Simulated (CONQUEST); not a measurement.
YIn under changes of volume

One of the cells (27.653 Å³/atom); the others are scaled copies at fixed shape and fractional positions:

```
CELL_PARAMETERS angstrom
3.81000 0.00000 0.00000
0.00000 3.81000 0.00000
0.00000 0.00000 3.81000
ATOMIC_POSITIONS crystal
In 0.00000 0.00000 0.00000
Y 0.50000 0.50000 0.50000
```

| Item | Value |
| --- | --- |
| Program | CONQUEST 1.3 |
| Functional | LDA |
| Potentials or basis | PseudoDojo NC LDA, SZP, grid of 36 × 36 × 36 points |
| k mesh | 5 × 5 × 5 |
| Occupations | fermi-dirac, width 0.1 eV |
| Spin | no spin polarisation |

```csv
volume (Å³/atom),energy over the lowest point (meV/atom),pressure (GPa)
25.994,0.00,-1.7
26.547,?,?
27.100,20.70,-3.9
27.653,36.28,-4.8
28.206,54.32,-5.5
28.759,75.21,-6.5
29.312,99.18,-7.2
```

Q: What does the run at 26.547 Å³/atom give?

A: Energy over the lowest point 8.33 meV/atom; pressure -2.9 GPa.

Worked out: A Birch-Murnaghan fit of order 3 (a polynomial in V^(-2/3)) to the other rows has no minimum within the range. It gives 8.77 meV/atom at 26.547 Å³/atom, against the run's 8.33, and -dE/dV = -3.0 GPa, against -2.9.

Energies are extrapolated to zero smearing.

Caveats: the atomic basis is small; the basis of atomic orbitals isn't converged, which shifts pressures, moduli and gaps.

Cost: 7 timed runs behind this (LDA equation of state) needed 15 to 17 s of wall time each (median 16 s), on one thread of Intel Xeon 6975P-C (Granite Rapids). Launch command: `Conquest`. The hosts were shared, so the times are rough.
